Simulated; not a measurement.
# SrTiO3: symmetry broken, then relaxed

The task, for SrTiO3: relax the cell and disturb the structure and relax it again.

Computed with an electronic-structure code (DFT r2SCAN+U, scalar-relativistic, plane waves, PAW, unless a step's input says otherwise).

**What was measured.**

From “Glass-like thermal conductivity in SrTiO3 thermoelectrics induced by A-site vacancies”, 2014, arxiv:1411.0410, for a ceramic of SrTiO3 at 300 K: lattice constant a 3.9052 ± 0.0001 Å.

The results are compared with them further down.

**1. Starting point**

Symmetry: Pm-3m, No. 221, cubic system. The conventional cell has a = 3.905 Å, b = 3.905 Å, c = 3.905 Å, α = 90.00°, β = 90.00°, γ = 90.00°. Around Sr (site symmetry m-3m) lie 12 O at 2.76 Å. Ti (site symmetry m-3m) is surrounded by 6 O at 1.95 Å. O (site symmetry 4/mmm) is surrounded by 2 Ti at 1.95 Å and 4 Sr at 2.76 Å.

Coordinates:

```
Sr Ti O
1.0
     3.90500    0.00000    0.00000
     0.00000    3.90500    0.00000
     0.00000    0.00000    3.90500
Sr Ti O
1 1 3
Cartesian
  0.0000 0.0000 0.0000
  1.9525 1.9525 1.9525
  0.0000 1.9525 1.9525
  1.9525 0.0000 1.9525
  1.9525 1.9525 0.0000
```

The structure comes from the Crystallography Open Database.

**2. Probe: one point at the start**

input.yaml reads:

```yaml
crystal:
  lattice:
    - [3.905, 0.0, 0.0]
    - [0.0, 3.905, 0.0]
    - [0.0, 0.0, 3.905]
  atoms:
    - { symbol: Sr, position: [0.0, 0.0, 0.0] }
    - { symbol: Ti, position: [0.5, 0.5, 0.5], spin: 1.0 }
    - { symbol: O, position: [0.0, 0.5, 0.5] }
    - { symbol: O, position: [0.5, 0.0, 0.5] }
    - { symbol: O, position: [0.5, 0.5, 0.0] }
basis:
  ecutwfc: 500
kpoints:
  mp_grid: { grid: [6, 6, 6] }
hamiltonian:
  xc: r2scan
  hubbard: { sites: [{ species: Ti, l: d, u_eff: 4.0 }] }
scf:
  occupations: { method: gaussian, width: 0.1 }
  lower_state_search: "off"
output:
  forces: true
  stress: true
  eigenvalues: true
  populations: true
magnetization:
  spin_polarized: true
```

Started as:

```
dft run input.yaml --threads 1 --pin off --max-ram 2560MiB --backend cpu --events-out ev --progress --plain --runs-dir out
```

Log, shortened:

```text
[...]
this state was not tested for a lower state beside it, because the mixer in use, unlike msr1, does not test its closes by its own steps (another_mixer; see scf.mixing.algorithm and scf.lower_state_search)
SCF converged after 17 iterations
Magnetization: 0.0000 μB (20.0000 up, 20.0000 down)
Absolute magnetization: 0.0000 μB (∫|ρ↑−ρ↓|, with the PAW one-centre terms)
Spin contamination: 0.0000 ħ² per cell (⟨S²⟩ above its minimum at these occupations)
Per-site moments (μB) at R_I (Å): [(1.6884956038248882e-7, 1.1390164419700555), (-1.04141847778311e-6, 0.80540625), (1.4307616771491982e-7, 0.80540625), (1.430761675968084e-7, 0.80540625), (1.4307616772475678e-7, 0.80540625)]
[...]
  atom   3  O      0.00000000    -0.00000000    -0.00000000
  atom   4  O      0.00000000    -0.00000000     0.00000000
  atom   5  O      0.00000000     0.00000000     0.00000000
[...]
--- Stress (GPa, compression-positive) ---
        1.902703       0.000000       0.000000
        0.000000       1.902703       0.000000
        0.000000      -0.000000       1.902703
  P = ⅓ Tr σ = 1.9027 GPa (19.027 kbar)
--- Band table (eV; the first three rows and the last of 40) ---
[... band rows left out ...]
[...]
Occupation matrices written to <dir>
--- Löwdin populations: 5 sites ---
  site symbol       q [e]    m [muB]
     0     Sr      8.2587     0.0000
     1     Ti     10.5449    -0.0000
     2      O      6.9591     0.0000
     3      O      6.9591     0.0000
     4      O      6.9591     0.0000
  spilling = 0.007976 (of n_electrons = 40.000000)
```

Run time: 40 s. Hardware: 1 thread of Intel Xeon at 2.50GHz (Skylake/Cascade Lake), shared host; peak memory 0.56 GiB.

By site:

| atom | Löwdin electrons |
| --- | --- |
| Sr1 | 8.26 |
| Ti2 | 10.54 |
| O3 | 6.96 |
| O4 | 6.96 |
| O5 | 6.96 |

The Löwdin counts miss 0.32 of the 40 electrons, which the atomic orbitals do not span, so they are no charges.

Read-out: pressure 1.9 GPa, largest force 0.00 eV/Å, gap on this mesh 2.81 eV.

**3. Relaxing cell and atoms**

input.yaml reads:

```yaml
crystal:
  lattice:
    - [3.905, 0.0, 0.0]
    - [0.0, 3.905, 0.0]
    - [0.0, 0.0, 3.905]
  atoms:
    - { symbol: Sr, position: [0.0, 0.0, 0.0] }
    - { symbol: Ti, position: [0.5, 0.5, 0.5] }
    - { symbol: O, position: [0.0, 0.5, 0.5] }
    - { symbol: O, position: [0.5, 0.0, 0.5] }
    - { symbol: O, position: [0.5, 0.5, 0.0] }
basis:
  ecutwfc: 500
kpoints:
  mp_grid: { grid: [6, 6, 6] }
hamiltonian:
  xc: r2scan
  hubbard: { sites: [{ species: Ti, l: d, u_eff: 4.0 }] }
scf:
  occupations: { method: gaussian, width: 0.02 }
output:
  forces: true
  stress: true
  eigenvalues: true
relax:
  adjacent_minimum: "off"
  f_tol: 0.005
  max_steps: 80
  cell: { stress_tol: 0.05 }
```

Started as:

```
dft run input.yaml --threads 1 --pin off --max-ram 2560MiB --backend cpu --events-out ev --progress --plain --runs-dir out
```

Log:

```text
Warning: RAYON_NUM_THREADS=1 ignored (pool sized by the plan → 1); use --threads N
Sr: projections on atomic orbitals take those of the free atom [Ar 3d10] 4s2 4p6 5s2, of charge +0.00 (hamiltonian.pseudopotentials.projection_atoms); the dataset's partial waves leave at most 2.8e-6 of an orbital's norm unspanned inside its sphere
Ti: projections on atomic orbitals take those of the free atom [Ne] 3s2 3p6 3d2 4s2, of charge +0.00 (hamiltonian.pseudopotentials.projection_atoms); the dataset's partial waves leave at most 4.1e-7 of an orbital's norm unspanned inside its sphere
O: projections on atomic orbitals take those of the free atom [He] 2s2 2p4, of charge +0.00 (hamiltonian.pseudopotentials.projection_atoms); the dataset's partial waves leave at most 1.9e-8 of an orbital's norm unspanned inside its sphere
Engine: dft, x86_64-unknown-linux-gnu
Pseudopotentials: kind: paw
Pseudopotential: Sr, paw, valence charge 10, recommended cutoff 500 eV (meta_gga), Sr.paw
Pseudopotential: Ti, paw, valence charge 12, recommended cutoff 500 eV (meta_gga), Ti.paw
Pseudopotential: O, paw, valence charge 6, recommended cutoff 500 eV (meta_gga), O.paw
Functional definition: r2SCAN
  parameter k0 = 0.174
  parameter k1 = 0.065
  parameter a1 = 4.9479
  exchange = r2scan_x(k0 = k0, k1 = k1, a1 = a1)
  correlation = r2scan_c
Crystal: 5 atoms, lattice volume = 59.547 Å³
Basis set: ecut = 500 eV, 1503 PW (Γ), exchange–correlation on 120×120×120 points (64 copies of the dense FFT grid, shifted against one another)
Bands: 25, of which v1, the nominal top of the filled ones, is band 20 counted from 1 (19 counted from 0)
Symmetry: 48 space group operations
Space group: Pm-3m (ITA 221), of the structure as read, at distance tolerance 3.9e-5 Å
k-points: 20 of 216
Non-local potential: Sr, projectors of the file, l = 0: 3, l = 1: 2, l = 2: 2
Non-local potential: Ti, projectors of the file, l = 0: 3, l = 1: 2, l = 2: 3, l = 3: 1
Non-local potential: O, projectors of the file, l = 0: 2, l = 1: 2, l = 2: 1
PAW form: soft (Blöchl's): semilocal exchange-correlation on the pseudo side does not see the compensation charge
PAW frozen core: Sr, regenerated for the run's functional (the file was generated under x = pbe(κ = 0.804, μ = 0.2195149727645171), c = pbe(β = 0.06672455060314922))
PAW frozen core: Ti, regenerated for the run's functional (the file was generated under x = pbe(κ = 0.804, μ = 0.2195149727645171), c = pbe(β = 0.06672455060314922))
PAW frozen core: O, regenerated for the run's functional (the file was generated under x = pbe(κ = 0.804, μ = 0.2195149727645171), c = pbe(β = 0.06672455060314922))
PAW one-centre angular grid: Sr, 302 points (default); XC on 160 Gauss nodes
PAW one-centre angular grid: Ti, 590 points (default); XC on 160 Gauss nodes
PAW one-centre angular grid: O, 302 points (default); XC on 160 Gauss nodes
Initial density: superposition of atomic densities (chi_scale 0.1, normalization cell, long waves kept (reshape's long-wave potential 0.00 eV rms))
Initial wavefunctions: pseudopotential atomic-orbital guess
Functional: x = r2scan, c = r2scan; τ floored in thin density (d = 2e-4 eV/Å³)
SCF iter   1: F=—  HF=-7771.454336 eV  |F-HF|=—  |Δ(HF+E_count)|=         —  Δρ=7.17e-2  dr2=3.64e0  dr2_τ=4.72e-1  ethr=3.10e-3  ⟨swp⟩=7.7  Hψ=2741  notcnv=0
preconditioner: auto → Resta (q_TF=auto, 2.553 Å⁻¹)  ε∞=4.3  [insulator: Δε(μ)=4.082 eV  Ē_g=14.561 eV  σ=0.020 eV  W_gap=1.00  n_scr=18 (ndim 8)  ℏωp=26.4 eV  f_vac=0.000  D(μ)=0.00/eV (n_scr^D=0)  ε∞_Penn≈4.3]
SCF iter   2: F=—  HF=-7771.269084 eV  |F-HF|=—  |Δ(HF+E_count)|=   1.85e-1  Δρ=3.65e-2  dr2=4.93e-1  dr2_τ=1.09e-1  ethr=3.10e-3  ⟨swp⟩=3.0  Hψ=1202  notcnv=0  defer=20
SCF iter   3: F=—  HF=-7771.311765 eV  |F-HF|=—  |Δ(HF+E_count)|=   4.27e-2  Δρ=1.58e-2  dr2=1.23e-1  dr2_τ=1.08e-2  ethr=1.23e-3  ⟨swp⟩=2.4  Hψ=812  notcnv=0  defer=20
SCF iter   4: F=—  HF=-7771.334655 eV  |F-HF|=—  |Δ(HF+E_count)|=   2.29e-2  Δρ=4.99e-3  dr2=9.56e-3  dr2_τ=1.70e-3  ethr=3.08e-4  ⟨swp⟩=2.3  Hψ=886  notcnv=0  defer=20
SCF iter   5: F=—  HF=-7771.335882 eV  |F-HF|=—  |Δ(HF+E_count)|=   1.23e-3  Δρ=1.36e-3  dr2=9.30e-4  dr2_τ=9.54e-5  ethr=2.39e-5  ⟨swp⟩=2.2  Hψ=831  notcnv=0  defer=20
SCF iter   6: F=—  HF=-7771.335931 eV  |F-HF|=—  |Δ(HF+E_count)|=   4.94e-5  Δρ=1.54e-4  dr2=9.16e-6  dr2_τ=2.00e-6  ethr=2.32e-6  ⟨swp⟩=2.0  Hψ=778  notcnv=0  defer=20
SCF iter   7: F=—  HF=-7771.335940 eV  |F-HF|=—  |Δ(HF+E_count)|=   9.06e-6  Δρ=3.18e-5  dr2=4.44e-7  dr2_τ=3.01e-8  ethr=2.29e-8  ⟨swp⟩=2.1  Hψ=796  notcnv=0  defer=20
SCF iter   8: F=-7771.335940 eV  HF=-7771.335940 eV  |F-HF|=9.05e-10  |Δ(HF+E_count)|=   4.02e-7  Δρ=4.98e-6  dr2=1.23e-8  dr2_τ=4.05e-9  ethr=2.50e-10  ⟨swp⟩=11.2  Hψ=2397  notcnv=0
SCF 1 converged in 8 iterations: F = -7771.335940 eV  dr2 = 1.23e-8
relax step   1: F+E_penalty+E_count = -7771.33594049 eV  Δ(F+E_penalty+E_count) = +0.000e0 eV  max|allowed force component| = 4.401e-28 eV/Å  Δτ_max = 0.0000 Å  P = +1.903 GPa  Ω = 59.547 Å³  (8 SCF iters, dr2 threshold 1.00e-7 eV, accepted)
Crystal: 5 atoms, lattice volume = 60.109 Å³
Basis set: ecut = 500 eV, 1551 PW (Γ), exchange–correlation on 120×120×120 points (64 copies of the dense FFT grid, shifted against one another)
Initial density: handed on by an earlier stage of this run
Initial wavefunctions: those handed on with the density
iter 1 solved again at ethr=1.95e-6 eV; its pass at ethr=3.10e-3 eV (dr2=7.82e-4 eV) is discarded
SCF iter   1: F=—  HF=-7771.336550 eV  |F-HF|=—  |Δ(HF+E_count)|=         —  Δρ=1.17e-3  dr2=6.32e-4  dr2_τ=2.88e-3  ethr=1.95e-6  ⟨swp⟩=2.0  Hψ=2681  notcnv=0
preconditioner: auto → Resta (q_TF=auto, 2.549 Å⁻¹)  ε∞=5.1  [insulator: Δε(μ)=2.771 eV  Ē_g=13.003 eV  σ=0.020 eV  W_gap=1.00  n_scr=18 (ndim 8)  ℏωp=26.2 eV  f_vac=0.000  D(μ)=0.00/eV (n_scr^D=0)  ε∞_Penn≈5.1]
SCF iter   2: F=—  HF=-7771.339168 eV  |F-HF|=—  |Δ(HF+E_count)|=   2.62e-3  Δρ=4.03e-4  dr2=5.87e-5  dr2_τ=2.31e-5  ethr=1.58e-6  ⟨swp⟩=2.0  Hψ=980  notcnv=0
SCF iter   3: F=—  HF=-7771.339183 eV  |F-HF|=—  |Δ(HF+E_count)|=   1.52e-5  Δρ=2.08e-4  dr2=1.55e-5  dr2_τ=1.64e-6  ethr=1.47e-7  ⟨swp⟩=2.0  Hψ=785  notcnv=0
SCF iter   4: F=—  HF=-7771.339187 eV  |F-HF|=—  |Δ(HF+E_count)|=   3.92e-6  Δρ=4.39e-5  dr2=7.93e-7  dr2_τ=1.24e-7  ethr=3.89e-8  ⟨swp⟩=2.2  Hψ=885  notcnv=0
SCF iter   5: F=-7771.339187 eV  HF=-7771.339187 eV  |F-HF|=1.78e-8  |Δ(HF+E_count)|=   3.01e-7  Δρ=1.34e-5  dr2=8.64e-8  dr2_τ=8.45e-9  ethr=1.25e-9  ⟨swp⟩=5.2  Hψ=2087  notcnv=0
SCF 2 converged in 5 iterations: F = -7771.339187 eV  dr2 = 8.64e-8
relax step   2: F+E_penalty+E_count = -7771.33918712 eV  Δ(F+E_penalty+E_count) = -3.247e-3 eV  max|allowed force component| = 4.759e-30 eV/Å  Δτ_max = 0.0000 Å  P = +0.112 GPa  Ω = 60.109 Å³  energy of the carried Pulay correction = -2.583e-4 eV  (5 SCF iters, dr2 threshold 5.00e-7 eV, accepted)
Crystal: 5 atoms, lattice volume = 60.145 Å³
iter 1 solved again at ethr=9.71e-9 eV; its pass at ethr=3.10e-3 eV (dr2=3.88e-6 eV) is discarded
SCF iter   1: F=—  HF=-7771.339173 eV  |F-HF|=—  |Δ(HF+E_count)|=         —  Δρ=8.14e-5  dr2=3.27e-6  dr2_τ=1.13e-5  ethr=9.71e-9  ⟨swp⟩=2.0  Hψ=2568  notcnv=0
preconditioner: auto → Resta (q_TF=auto, 2.549 Å⁻¹)  ε∞=5.1  [insulator: Δε(μ)=2.782 eV  Ē_g=13.010 eV  σ=0.020 eV  W_gap=1.00  n_scr=18 (ndim 8)  ℏωp=26.2 eV  f_vac=0.000  D(μ)=0.00/eV (n_scr^D=0)  ε∞_Penn≈5.1]
SCF iter   2: F=—  HF=-7771.339183 eV  |F-HF|=—  |Δ(HF+E_count)|=   1.01e-5  Δρ=2.70e-5  dr2=2.87e-7  dr2_τ=1.20e-7  ethr=8.17e-9  ⟨swp⟩=2.0  Hψ=876  notcnv=0
SCF iter   3: F=—  HF=-7771.339183 eV  |F-HF|=—  |Δ(HF+E_count)|=   5.92e-8  Δρ=1.46e-5  dr2=8.78e-8  dr2_τ=7.71e-9  ethr=7.87e-11  ⟨swp⟩=5.9  Hψ=2154  notcnv=0
SCF iter   4: F=-7771.339184 eV  HF=-7771.339184 eV  |F-HF|=1.26e-9  |Δ(HF+E_count)|=   2.75e-8  Δρ=3.24e-6  dr2=4.75e-9  dr2_τ=6.61e-10  ethr=7.87e-11  ⟨swp⟩=4.0  Hψ=1700  notcnv=0
SCF 3 converged in 4 iterations: F = -7771.339184 eV  dr2 = 4.75e-9
relax step   3: F+E_penalty+E_count = -7771.33918351 eV  Δ(F+E_penalty+E_count) = +3.614e-6 eV  max|allowed force component| = 6.074e-30 eV/Å  Δτ_max = 0.0000 Å  P = +0.002 GPa  Ω = 60.145 Å³  energy of the carried Pulay correction = -2.746e-4 eV  (4 SCF iters, dr2 threshold 3.15e-8 eV, accepted)
Initial wavefunctions: pseudopotential atomic-orbital guess (no wavefunctions were taken with the density)
iter 1 solved again at ethr=2.82e-7 eV; its pass at ethr=3.10e-3 eV (dr2=1.13e-4 eV) is discarded
SCF iter   1: F=—  HF=-7771.339386 eV  |F-HF|=—  |Δ(HF+E_count)|=         —  Δρ=1.90e-4  dr2=4.34e-7  dr2_τ=3.78e-7  ethr=2.82e-7  ⟨swp⟩=3.9  Hψ=4108  notcnv=0
preconditioner: auto → Resta (q_TF=auto, 2.549 Å⁻¹)  ε∞=5.1  [insulator: Δε(μ)=2.783 eV  Ē_g=13.011 eV  σ=0.020 eV  W_gap=1.00  n_scr=18 (ndim 8)  ℏωp=26.2 eV  f_vac=0.000  D(μ)=0.00/eV (n_scr^D=0)  ε∞_Penn≈5.1]
SCF iter   2: F=—  HF=-7771.339472 eV  |F-HF|=—  |Δ(HF+E_count)|=   8.59e-5  Δρ=9.60e-5  dr2=1.18e-7  dr2_τ=3.79e-6  ethr=1.09e-9  ⟨swp⟩=2.5  Hψ=872  notcnv=0
SCF iter   3: F=—  HF=-7771.339499 eV  |F-HF|=—  |Δ(HF+E_count)|=   2.72e-5  Δρ=1.03e-5  dr2=3.77e-8  dr2_τ=1.69e-8  ethr=2.94e-10  ⟨swp⟩=2.0  Hψ=835  notcnv=0
SCF iter   4: F=—  HF=-7771.339499 eV  |F-HF|=—  |Δ(HF+E_count)|=   7.04e-8  Δρ=2.02e-6  dr2=1.59e-9  dr2_τ=4.33e-10  ethr=9.43e-11  ⟨swp⟩=2.0  Hψ=705  notcnv=0
SCF iter   5: F=—  HF=-7771.339499 eV  |F-HF|=—  |Δ(HF+E_count)|=   2.09e-9  Δρ=9.01e-7  dr2=3.69e-10  dr2_τ=3.91e-11  ethr=3.96e-12  ⟨swp⟩=2.4  Hψ=753  notcnv=0
SCF iter   6: F=-7771.339499 eV  HF=-7771.339499 eV  |F-HF|=9.09e-13  |Δ(HF+E_count)|=  5.37e-11  Δρ=1.75e-7  dr2=1.05e-11  dr2_τ=2.58e-12  ethr=1.00e-12  ⟨swp⟩=4.0  Hψ=2325  notcnv=0
SCF 4 converged in 6 iterations: F = -7771.339499 eV  dr2 = 1.05e-11
relax step   4: F+E_penalty+E_count = -7771.33949923 eV  Δ(F+E_penalty+E_count) = -3.157e-4 eV  max|allowed force component| = 4.010e-30 eV/Å  Δτ_max = 0.0000 Å  P = -0.003 GPa  Ω = 60.145 Å³  stress off target by 2.75e-3 GPa  SCF on the basis re-selected at this cell (its energy is not comparable with the rows above)  (6 SCF iters)
basis re-selected at this cell: Δ(F+E_penalty+E_count) = -3.157e-4 eV, ΔP = -0.004 GPa vs the last step (what re-selecting the basis moved, of the pressure what is left beyond the Pulay correction that the steps carried, after the strain that the cell walked since its last selection, with what the two solves' SCF thresholds leave and, on support functions, any second-order correction that the steps lacked; it is no measure of the basis error at this ecutwfc). This SCF's stress stands 2.75e-3 GPa from its target on what of the cell is left free (relax.cell.stress_tol is 5.00e-2 GPa) and its largest allowed force component is 4.01e-30 eV/Å (relax.f_tol is 5.00e-3 eV/Å): within both
SCF converged after 6 iterations
Free energy (F): -7771.339499 eV
Harris-Foulkes:  -7771.339499 eV  (|F-HF|=9.09e-13)
Internal energy: -7771.339499 eV  (E = F + TS)
E sigma→0 (E₀):  -7771.339499 eV
Fermi energy:    11.085254 eV
--- Per-component energies (eV) ---
  E_band       = -249.029624
  E_kinetic    = 1050.886663
  E_local      = -2388.319007  (includes V_loc(G=0)·N_el)
  E_nonlocal   = 342.893229
  E_hartree    = 832.427044
  E_xc         = -481.816785
  E_vxc        = -634.526469  (∫ρ·V_xc dr)
  E_hubbard    = 3.267709  (on-site DFT+U / exact-exchange correction)
  E_vhub       = 2.285623  (the Hubbard potential's part of the band-sum identity)
  E_paw        = -4248.483973  (= ΣΔE_a)
  E_vpaw       = -326.190441  (= ΣTr[D̂ρ^β])
  E_aug_tail   = 0.003085  (compensation charges beyond the density's cutoff)
  E_vtau       = 39.083681  (kinetic-family band-sum trace: ∫τ·v_τ [+ j·A + Jᵃ·Aᵃ] dr)
  E_ewald      = -2881.702149
  E_core_change = -0.495316  (= ΣΔE_core)
  E_smearing   = -0.000000  (= −TS)
  E_closure    = -0.000000  (closes the sum)
  Σ components = -7771.339499   (vs F -7771.339499, Δ=0.00e0)
--- Forces (eV/Å), atoms counted from 1 ---
  atom   1  Sr     0.00000000     0.00000000     0.00000000
  atom   2  Ti    -0.00000000     0.00000000     0.00000000
  atom   3  O      0.00000000     0.00000000    -0.00000000
  atom   4  O     -0.00000000    -0.00000000     0.00000000
  atom   5  O     -0.00000000    -0.00000000    -0.00000000
  max |Σ_I F_I| component: 1.94e-29 eV/Å
--- Stress (GPa, compression-positive) ---
       -0.002750       0.000000      -0.000000
        0.000000      -0.002750       0.000000
       -0.000000       0.000000      -0.002750
  P = ⅓ Tr σ = -0.0027 GPa (-0.027 kbar)
--- Band table (eV; the first three rows and the last of 20) ---
  k-point 0: bands = ["-50.1158", "-25.2352", "-25.2352", "-25.2352", "-24.1251", "-8.7600", "-7.6836", "-7.6836", "-5.5031", "-5.5031", "-5.5031", "6.6908", "6.6908", "6.6908", "8.4796", "8.4796", "8.4796", "9.2628", "9.2628", "9.2628", "12.4769", "12.4769", "12.4769", "14.0150", "14.0150"]
  k-point 1: bands = ["-50.1154", "-25.2534", "-25.2345", "-25.2345", "-24.1169", "-8.7520", "-7.6847", "-7.6758", "-5.4899", "-5.4899", "-5.3645", "6.3343", "6.6900", "6.6900", "8.2180", "8.2180", "8.2626", "8.5331", "9.1261", "9.1261", "12.5101", "12.9308", "12.9308", "14.0311", "14.7773"]
  k-point 2: bands = ["-50.1144", "-25.2895", "-25.2332", "-25.2332", "-24.1009", "-8.8048", "-7.6602", "-7.5722", "-5.4634", "-5.4634", "-5.1224", "5.5904", "6.6989", "6.6989", "7.5579", "7.7357", "7.7357", "7.8788", "8.9420", "8.9420", "12.5785", "13.7272", "13.7272", "14.0526", "15.8773"]
  k-point 19: bands = ["-50.1123", "-25.2939", "-25.2939", "-25.2939", "-24.0663", "-7.4452", "-7.4452", "-7.4452", "-5.7360", "-5.7360", "-5.7360", "4.8028", "5.4084", "5.4084", "6.1125", "6.1125", "6.1125", "9.6936", "9.6936", "9.6936", "14.6541", "14.6541", "14.6541", "17.2503", "17.2503"]
Occupation matrices written to <dir>
--- Relaxed structure (3 steps of the walk, 3 accepted, 1 SCFs on fresh bases) ---
  F+E_penalty+E_count = -7771.33949923 eV   max|allowed force component| = 4.010e-30 eV/Å   (the final SCF, on the basis selected at the relaxed cell)
  cell:  # Å, volume = 60.1446 Å³
    - [3.9180091027978787, 7.0617431294198645e-34, 1.2839532962581572e-34]
    - [7.0617431294198645e-34, 3.9180091027978787, 0.0]
    - [1.2839532962581572e-34, 0.0, 3.9180091027978787]
  atoms:
    - { symbol: Sr, position: [1.9727835537907553e-34, -9.658419482095958e-35, 1.643986294824785e-36] }
    - { symbol: Ti, position: [0.5, 0.5, 0.5] }
    - { symbol: O, position: [-1.4795876653422845e-34, 0.5, 0.5] }
    - { symbol: O, position: [0.5, 3.2879725896503576e-35, 0.5] }
    - { symbol: O, position: [0.5, 0.5, -1.4795876653419332e-35] }
```

It took 46 s on 1 thread of Intel Xeon at 2.50GHz (Skylake/Cascade Lake), shared host; peak memory 0.53 GiB.

Relaxation path:

| step | energy from step 1 (eV/cell) | largest force component (eV/Å) | pressure (GPa) | volume (Å³) |
| --- | --- | --- | --- | --- |
| 1 | 0.0000 | 0.0000 | 1.90 | 59.55 |
| 2 | -0.0032 | 0.0000 | 0.11 | 60.11 |
| 3 | -0.0032 | 0.0000 | 0.00 | 60.14 |
| 4 | -0.0036 | 0.0000 | 0.00 | 60.14 |

Step 1 is the start. Step 4 repeats the geometry before it on a plane-wave basis chosen anew for that cell, so its energy need not be comparable with the rows above.

|  | before | after | change |
| --- | --- | --- | --- |
| a (Å) | 3.905 | 3.918 | +0.3 % |
| b (Å) | 3.905 | 3.918 | +0.3 % |
| c (Å) | 3.905 | 3.918 | +0.3 % |
| volume (Å³/atom) | 11.91 | 12.03 | +1.0 % |
| shortest distance (Å) | 1.952 | 1.959 | +0.3 % |
| space group (0.01 Å) | Pm-3m | Pm-3m | same |

The run keeps the 48 symmetry operations of the start, so it could not have lowered the symmetry.

(Part 1 of 3 ends here.)
